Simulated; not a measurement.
**CH5BrGe: inputs that go wrong**

3 inputs were typed for CH5BrGe. Each is run as it stands; the log then has to tell whether the result can be used.

The runs use an electronic-structure code, Gaussian basis; the settings change from run to run.

**1. The molecule**

An earlier PBE0-D4 in a triple-zeta def2 set relaxation fixed the geometry.

SMILES `[CH3][GeH2][Br]`, 8 atoms, charge 0, spin multiplicity 1.

Atoms are counted from 1 here; the program's logs count them from 0.

Bond lengths: C1–Ge2 1.941 Å, C1–H4 1.090 Å, C1–H5 1.090 Å, C1–H6 1.092 Å, Ge2–Br3 2.320 Å, Ge2–H7 1.536 Å, Ge2–H8 1.536 Å. Angles: Ge2–C1–H4 109.8°, Ge2–C1–H5 109.8°, Ge2–C1–H6 109.8°, H4–C1–H5 109.1°, H4–C1–H6 109.1°, H5–C1–H6 109.1°, C1–Ge2–Br3 107.7°, C1–Ge2–H7 112.7°, C1–Ge2–H8 112.7°, Br3–Ge2–H7 106.2°, Br3–Ge2–H8 106.2°, H7–Ge2–H8 110.8°.

**2. Try 1**

File in.yaml:

```yaml
crystal:
  periodic: [false, false, false]
  atoms:
    - {symbol: C, position_ang: [-0.484397, 0.830066, -0.244082]}
    - {symbol: Ge, position_ang: [0.475618, -0.608920, 0.192620]}
    - {symbol: Br, position_ang: [1.651332, -0.263305, 2.134995]}
    - {symbol: H, position_ang: [0.029400, 1.725623, -0.569955]}
    - {symbol: H, position_ang: [-1.411110, 1.226246, 0.216733]}
    - {symbol: H, position_ang: [-1.190760, 0.891230, -1.093066]}
    - {symbol: H, position_ang: [1.540369, -0.913059, -0.806051]}
    - {symbol: H, position_ang: [-0.519813, -1.910176, 0.422329]}
basis:
  gaussian: {orbitals: aug-cc-pVTZ, fitting: {mean_field: cc-pVTZ-jkfit}}
hamiltonian: {xc: {name: rPW86-PBE}, dispersion: d4}
relax: {f_tol: 0.0001, max_steps: 2}
output: {forces: true}
```

Run with:

```bash
$ dft run in.yaml --threads 4 --pin off --events-out ev --progress --plain --max-ram 10444MiB
```

Log:

```text
Functional definition: rPW86-PBE
  name "rPW86-PBE"
  cite "Murray, Lee & Langreth, J. Chem. Theory Comput. 5, 2754 (2009) doi:10.1021/ct900365q"
  cite "Perdew, Burke & Ernzerhof, Phys. Rev. Lett. 77, 3865 (1996) doi:10.1103/PhysRevLett.77.3865"
  parent pbe
  exchange = rpw86_x
  correlation = pbe_c
643 factors; integrals over basis functions are off by at most 7.3e-1 eV
mean field evaluation 1: about -127722.1817 eV, gradient 7.4e1 eV
mean field evaluation 2: about -127703.6052 eV, gradient 9.9e1 eV
mean field evaluation 4: about -127733.2771 eV, gradient 1.1e1 eV
mean field evaluation 8: about -127733.4702 eV, gradient 1.6e-1 eV
mean field evaluation 16: about -127733.4703 eV, gradient 3.7e-5 eV
mean field -127733.47030711 eV, -4694.1184529303 hartree, gradient 3.7e-5 eV, S^2 0.000000; 0 other end points of the search recorded, 0 dependent functions left out
the calculation of the forces begins
reference -127733.47045732 eV, -4694.1184584507 hartree; 39, 39 occupied and 240, 240 virtual orbitals, 643 factors
relax step   1: F+E_penalty+E_count = -127733.64498111 eV  Δ(F+E_penalty+E_count) = +0.000e0 eV  max|allowed force component| = 4.695e0 eV/Å  Δτ_max = 0.0000 Å  (29 SCF iters, accepted)
these checks for a lower state are left out or cut short: starts, cluster_reference, orbital_swaps, neighbouring_geometries, increment
643 factors; integrals over basis functions are off by at most 7.2e-1 eV
mean field -127734.49538312 eV, -4694.1561237790 hartree, gradient 1.5e-5 eV, S^2 0.000000; 0 other end points of the search recorded, 0 dependent functions left out
the calculation of the forces begins
reference -127734.49553398 eV, -4694.1561293231 hartree; 39, 39 occupied and 240, 240 virtual orbitals, 643 factors
relax step   2: F+E_penalty+E_count = -127734.66778190 eV  Δ(F+E_penalty+E_count) = -1.023e0 eV  max|allowed force component| = 3.511e0 eV/Å  Δτ_max = 0.1961 Å  (33 SCF iters, accepted)
Error: geometry relaxation did not converge after 2 steps: max|allowed force component| = 3.51e0 eV/Å (threshold 1.0e-4). Raise `relax.max_steps` over both its present limit and 2, loosen `relax.f_tol`, or start from a geometry closer to equilibrium. Where this run's directory can be resumed (`checkpoint.write`), a resume goes on for up to `relax.max_steps` more
```

Wall time 18 s (4 threads of Arm Neoverse V2, shared host); peak memory 0.49 GiB.

Diagnosis: The run did not converge. The relaxation is allowed too few steps for its threshold. The start was also shaken off the relaxed geometry, so there is far to go. Cure: raise relax.max_steps.

**3. Try 2**

File in.yaml:

```yaml
crystal:
  periodic: [false, false, false]
  atoms:
    - {symbol: C, position_ang: [-0.618556, 0.789362, -0.358726]}
    - {symbol: Ge, position_ang: [0.446502, -0.762611, 0.115246]}
    - {symbol: Br, position_ang: [1.666829, -0.228992, 2.014374]}
    - {symbol: H, position_ang: [0.034178, 1.638901, -0.558645]}
    - {symbol: H, position_ang: [-1.290284, 1.041535, 0.461600]}
    - {symbol: H, position_ang: [-1.209218, 0.574283, -1.251441]}
    - {symbol: H, position_ang: [1.474777, -1.128974, -0.964924]}
    - {symbol: H, position_ang: [-0.412028, -1.980505, 0.486717]}
basis:
  gaussian: {orbitals: STO-3G}
hamiltonian: {xc: {name: PBE0}, dispersion: d2}
```

Launched as before.

Log:

```text
Error: YAML parse error: error: line 14 column 45: hamiltonian.dispersion: `d2` is not `none`, `rvv10`, `d3bj`, `d3bjatm`, `d4` or a map `{method: …, s8: …, a1: …, a2_bohr: …}` (numbers without units, a2 in bohr) or `{method: …, functional: …}`
  --> <input>:14:45
   |
12 | basis:
13 |   gaussian: {orbitals: STO-3G}
14 | hamiltonian: {xc: {name: PBE0}, dispersion: d2}
   |                                             ^ hamiltonian.dispersion: `d2` is not `none`, `rvv10`, `d3bj`, `d3bjatm`, `d4` or a map `{method: …, s8: …, a1: …, a2_bohr: …}` (numbers without units, a2 in bohr) or `{method: …, functional: …}`
```

Wall time 0.05 s (4 threads of Arm Neoverse V2, shared host).

**Diagnosis.** Refused before any calculation. d2 isn't among the dispersion terms that the program offers. To mend it, name d3bj, d3bjatm, d4 or rvv10, or leave the key out.

**4. Try 3**

File in.yaml:

```yaml
crystal:
  periodic: [false, false, false]
  atoms:
    - {symbol: C, position_ang: [-0.618556, 0.789362, -0.358726]}
    - {symbol: Xx, position_ang: [0.446502, -0.762611, 0.115246]}
    - {symbol: Br, position_ang: [1.666829, -0.228992, 2.014374]}
    - {symbol: H, position_ang: [0.034178, 1.638901, -0.558645]}
    - {symbol: H, position_ang: [-1.290284, 1.041535, 0.461600]}
    - {symbol: H, position_ang: [-1.209218, 0.574283, -1.251441]}
    - {symbol: H, position_ang: [1.474777, -1.128974, -0.964924]}
    - {symbol: H, position_ang: [-0.412028, -1.980505, 0.486717]}
basis:
  gaussian: {orbitals: def2-SVP}
hamiltonian: {xc: {name: wB97X}, pseudopotentials: {relativity: scalar}}
output: {forces: true}
```

The command is unchanged.

Log:

```text
Error: YAML parse error: error: line 5 column 16: `Xx` is not an element symbol (H … Og, case-exact)
 --> <input>:5:16
  |
3 |   atoms:
4 |     - {symbol: C, position_ang: [-0.618556, 0.789362, -0.358726]}
5 |     - {symbol: Xx, position_ang: [0.446502, -0.762611, 0.115246]}
  |                ^ `Xx` is not an element symbol (H … Og, case-exact)
6 |     - {symbol: Br, position_ang: [1.666829, -0.228992, 2.014374]}
7 |     - {symbol: H, position_ang: [0.034178, 1.638901, -0.558645]}
  |
```

Run time: 0.05 s. Hardware: 4 threads of Arm Neoverse V2, shared host.

Diagnosis: The program refused the input. An element symbol is wrong. Cure: correct the symbol.

**5. Summary**

```tsv
try	level	ended	cause	time
1	rPW86-PBE/aug-cc-pVTZ	not converged	the relaxation is allowed too few steps for its threshold	18 s
2	PBE0/STO-3G	refused	d2 isn't among the dispersion terms that the program offers	0.05 s
3	wB97X/def2-SVP	refused	an element symbol is wrong	0.05 s
```

In words: 1 not converged, 2 refused. A refusal costs next to no computing time.
